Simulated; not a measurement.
# Molecular dynamics of CaPH$_{5}$O$_{6}$

input.yaml

```yaml
accuracy: low
crystal:
  lattice:
    - [3.1682605676, -7.5801342829, 0.0]
    - [3.1682605676, 7.5801342829, 0.0]
    - [-2.8015351417, 0.0, 5.0933138149]
  atoms:
    - { symbol: Ca, position: [0.93799524, 0.5961237, 0.75758137] }
    - { symbol: Ca, position: [0.56474255, 0.91177463, 0.24461348] }
    - { symbol: H, position: [0.74176077, 0.42987398, 0.09152765] }
    - { symbol: H, position: [0.38184394, 0.71206185, 0.60346529] }
    - { symbol: H, position: [-0.03835786, 0.95495935, 0.08369432] }
    - { symbol: H, position: [1.0008003, 0.01431977, 0.6679532] }
    - { symbol: H, position: [0.06262161, 0.87078854, 0.27209428] }
    - { symbol: H, position: [0.91614624, 0.10855296, 0.82038365] }
    - { symbol: H, position: [0.52971515, 0.54101414, 0.46237447] }
    - { symbol: H, position: [0.48542982, 0.46119195, -0.00073023] }
    - { symbol: H, position: [0.40519058, 0.2681576, 0.37129828] }
    - { symbol: H, position: [0.29403894, 0.42351344, 0.8353239] }
    - { symbol: P, position: [0.42435071, 0.06158836, 0.74509608] }
    - { symbol: P, position: [0.04984966, 0.40665912, 0.22827671] }
    - { symbol: O, position: [0.56645641, 0.3262527, 0.94567754] }
    - { symbol: O, position: [0.3352115, 0.58932479, 0.44895689] }
    - { symbol: O, position: [0.53668251, 0.10005871, 0.55646088] }
    - { symbol: O, position: [0.09888287, 0.5513526, 0.07189735] }
    - { symbol: O, position: [0.15396484, 0.92648355, 0.61990216] }
    - { symbol: O, position: [0.92738255, 0.13969673, 0.09403729] }
    - { symbol: O, position: [0.40733736, 0.89610711, 0.85080156] }
    - { symbol: O, position: [0.90697343, 0.39062882, 0.38126917] }
    - { symbol: O, position: [0.02903068, 0.88699434, 0.10575162] }
    - { symbol: O, position: [0.92122461, 0.07720801, 0.64131836] }
    - { symbol: O, position: [0.55711477, 0.44906476, 0.49837983] }
    - { symbol: O, position: [0.46816526, 0.56637665, 0.99301299] }
basis:
  ecutwfc: 420.0
kpoints:
  mp_grid: { grid: [2, 2, 2] }
hamiltonian:
  xc: pbe
scf:
  occupations: { method: fermi_dirac, width: 0.05 }
  lower_state_search: "off"
md:
  timestep: 0.5
  n_steps: 80
  ensemble: nve
  temperature: 1170.0
  initial_velocities: maxwell_boltzmann
  seed: 456126
```

Command:

```bash
$ dft run input.yaml --threads 1 --pin off --max-ram 3072MiB --backend cpu --events-out ev --progress --plain --runs-dir out
```

It goes on from the last frame of an earlier run, with new velocities.

Output, in part (step lines):

```
md step     0: t =     0.00 fs  T =  1170.0 K  F+E_penalty+E_count = -12127.37244026 eV  E_kin = 3.780855 eV  conserved = -12123.59158529 eV  (9 SCF iters)
md step     1: t =     0.50 fs  T =  1159.2 K  F+E_penalty+E_count = -12127.33531450 eV  E_kin = 3.745890 eV  conserved = -12123.58942449 eV  (8 SCF iters)
md step     2: t =     1.00 fs  T =  1133.7 K  F+E_penalty+E_count = -12127.25010654 eV  E_kin = 3.663538 eV  conserved = -12123.58656814 eV  (8 SCF iters)
md step     3: t =     1.50 fs  T =  1106.9 K  F+E_penalty+E_count = -12127.16068121 eV  E_kin = 3.576835 eV  conserved = -12123.58384657 eV  (8 SCF iters)
md step     4: t =     2.00 fs  T =  1091.5 K  F+E_penalty+E_count = -12127.10932248 eV  E_kin = 3.527184 eV  conserved = -12123.58213867 eV  (8 SCF iters)
md step     5: t =     2.50 fs  T =  1095.7 K  F+E_penalty+E_count = -12127.12280527 eV  E_kin = 3.540775 eV  conserved = -12123.58203030 eV  (5 SCF iters)
md step     6: t =     3.00 fs  T =  1120.2 K  F+E_penalty+E_count = -12127.20333293 eV  E_kin = 3.619841 eV  conserved = -12123.58349152 eV  (4 SCF iters)
md step     7: t =     3.50 fs  T =  1158.1 K  F+E_penalty+E_count = -12127.32861452 eV  E_kin = 3.742481 eV  conserved = -12123.58613390 eV  (4 SCF iters)
[... lines left out ...]
md step    80: t =    40.00 fs  T =   780.3 K  F+E_penalty+E_count = -12126.10797529 eV  E_kin = 2.521460 eV  conserved = -12123.58651563 eV  (8 SCF iters)
```

The steps, from the saved trajectory:

```json
{"time (fs)": "0.0", "T (K)": "1170", "potential energy less start (eV)": "0.000", "conserved less start (meV/atom)": "0.00"}
{"time (fs)": "1.0", "T (K)": "1134", "potential energy less start (eV)": "0.122", "conserved less start (meV/atom)": "0.19"}
{"time (fs)": "2.0", "T (K)": "1092", "potential energy less start (eV)": "0.263", "conserved less start (meV/atom)": "0.36"}
{"time (fs)": "3.0", "T (K)": "1120", "potential energy less start (eV)": "0.169", "conserved less start (meV/atom)": "0.31"}
{"time (fs)": "4.0", "T (K)": "1197", "potential energy less start (eV)": "-0.085", "conserved less start (meV/atom)": "0.08"}
{"time (fs)": "5.0", "T (K)": "1213", "potential energy less start (eV)": "-0.143", "conserved less start (meV/atom)": "-0.16"}
{"time (fs)": "6.0", "T (K)": "1085", "potential energy less start (eV)": "0.278", "conserved less start (meV/atom)": "0.11"}
{"time (fs)": "7.0", "T (K)": "953", "potential energy less start (eV)": "0.718", "conserved less start (meV/atom)": "0.58"}
{"time (fs)": "8.0", "T (K)": "994", "potential energy less start (eV)": "0.573", "conserved less start (meV/atom)": "0.20"}
{"time (fs)": "9.0", "T (K)": "1068", "potential energy less start (eV)": "0.328", "conserved less start (meV/atom)": "-0.09"}
{"time (fs)": "10.0", "T (K)": "1029", "potential energy less start (eV)": "0.458", "conserved less start (meV/atom)": "0.09"}
{"time (fs)": "11.0", "T (K)": "940", "potential energy less start (eV)": "0.752", "conserved less start (meV/atom)": "0.33"}
{"time (fs)": "12.0", "T (K)": "908", "potential energy less start (eV)": "0.858", "conserved less start (meV/atom)": "0.37"}
{"time (fs)": "13.0", "T (K)": "959", "potential energy less start (eV)": "0.687", "conserved less start (meV/atom)": "0.26"}
{"time (fs)": "14.0", "T (K)": "1037", "potential energy less start (eV)": "0.431", "conserved less start (meV/atom)": "0.00"}
{"time (fs)": "15.0", "T (K)": "1021", "potential energy less start (eV)": "0.479", "conserved less start (meV/atom)": "-0.13"}
{"time (fs)": "16.0", "T (K)": "886", "potential energy less start (eV)": "0.927", "conserved less start (meV/atom)": "0.32"}
{"time (fs)": "17.0", "T (K)": "821", "potential energy less start (eV)": "1.140", "conserved less start (meV/atom)": "0.49"}
{"time (fs)": "18.0", "T (K)": "892", "potential energy less start (eV)": "0.901", "conserved less start (meV/atom)": "0.05"}
{"time (fs)": "19.0", "T (K)": "918", "potential energy less start (eV)": "0.812", "conserved less start (meV/atom)": "-0.05"}
{"time (fs)": "20.0", "T (K)": "835", "potential energy less start (eV)": "1.086", "conserved less start (meV/atom)": "0.17"}
{"time (fs)": "21.0", "T (K)": "734", "potential energy less start (eV)": "1.417", "conserved less start (meV/atom)": "0.37"}
{"time (fs)": "22.0", "T (K)": "710", "potential energy less start (eV)": "1.498", "conserved less start (meV/atom)": "0.39"}
{"time (fs)": "23.0", "T (K)": "774", "potential energy less start (eV)": "1.285", "conserved less start (meV/atom)": "0.24"}
{"time (fs)": "24.0", "T (K)": "854", "potential energy less start (eV)": "1.022", "conserved less start (meV/atom)": "-0.02"}
{"time (fs)": "25.0", "T (K)": "833", "potential energy less start (eV)": "1.088", "conserved less start (meV/atom)": "-0.04"}
{"time (fs)": "26.0", "T (K)": "726", "potential energy less start (eV)": "1.446", "conserved less start (meV/atom)": "0.40"}
{"time (fs)": "27.0", "T (K)": "714", "potential energy less start (eV)": "1.486", "conserved less start (meV/atom)": "0.43"}
{"time (fs)": "28.0", "T (K)": "816", "potential energy less start (eV)": "1.145", "conserved less start (meV/atom)": "0.09"}
{"time (fs)": "29.0", "T (K)": "886", "potential energy less start (eV)": "0.919", "conserved less start (meV/atom)": "0.01"}
{"time (fs)": "30.0", "T (K)": "871", "potential energy less start (eV)": "0.972", "conserved less start (meV/atom)": "0.17"}
{"time (fs)": "31.0", "T (K)": "831", "potential energy less start (eV)": "1.103", "conserved less start (meV/atom)": "0.27"}
{"time (fs)": "32.0", "T (K)": "815", "potential energy less start (eV)": "1.153", "conserved less start (meV/atom)": "0.27"}
{"time (fs)": "33.0", "T (K)": "824", "potential energy less start (eV)": "1.124", "conserved less start (meV/atom)": "0.21"}
{"time (fs)": "34.0", "T (K)": "828", "potential energy less start (eV)": "1.108", "conserved less start (meV/atom)": "0.15"}
{"time (fs)": "35.0", "T (K)": "808", "potential energy less start (eV)": "1.175", "conserved less start (meV/atom)": "0.19"}
{"time (fs)": "36.0", "T (K)": "779", "potential energy less start (eV)": "1.269", "conserved less start (meV/atom)": "0.18"}
{"time (fs)": "37.0", "T (K)": "740", "potential energy less start (eV)": "1.392", "conserved less start (meV/atom)": "0.15"}
{"time (fs)": "38.0", "T (K)": "698", "potential energy less start (eV)": "1.534", "conserved less start (meV/atom)": "0.30"}
{"time (fs)": "39.0", "T (K)": "710", "potential energy less start (eV)": "1.496", "conserved less start (meV/atom)": "0.31"}
{"time (fs)": "40.0", "T (K)": "780", "potential energy less start (eV)": "1.264", "conserved less start (meV/atom)": "0.19"}
```

The run went to its last step. The conserved energy stayed within 0.58 meV per atom of its start (net change 0.19 meV per atom), so the integration is sound. A run of 0.04 ps of so small a system gives no equilibrium averages. Limits of this set-up: coarse k mesh, low accuracy level.

Mean squared displacements from the first frame to the last, about the centre of mass: Ca 0.06 Å², H 0.18 Å², P 0.03 Å², O 0.12 Å².

Last frame:

```xyz
26
Lattice="3.1683 -7.5801 0.0000 3.1683 7.5801 0.0000 -2.8015 0.0000 5.0933" Properties=species:S:1:pos:R:3
Ca 2.530 -2.700 3.711
Ca 4.193 2.537 1.266
H 3.139 -2.579 0.705
H 1.418 2.263 3.192
H 2.999 7.580 0.835
H 1.575 -7.502 3.200
H 2.287 6.149 1.609
H 0.968 -6.381 4.035
H 2.223 0.218 3.000
H 3.495 -0.117 -0.083
H 1.293 -0.682 1.947
H -0.091 0.850 4.099
P -0.725 -2.632 3.853
P 0.888 2.714 1.085
O 0.146 -2.151 4.974
O 1.815 2.140 2.336
O 0.239 -3.075 2.821
O 1.867 3.086 -0.070
O 1.462 5.987 3.164
O 3.073 -5.869 0.642
O 1.559 3.810 4.466
O 3.182 -3.758 1.727
O 3.013 6.553 1.035
O 1.492 -6.503 3.209
O 1.991 -0.751 2.633
O 0.335 0.741 4.969
```

Time of the run: 18 min on 1 thread of AMD EPYC (Zen 3), on a shared host, peak memory 0.67 GiB.
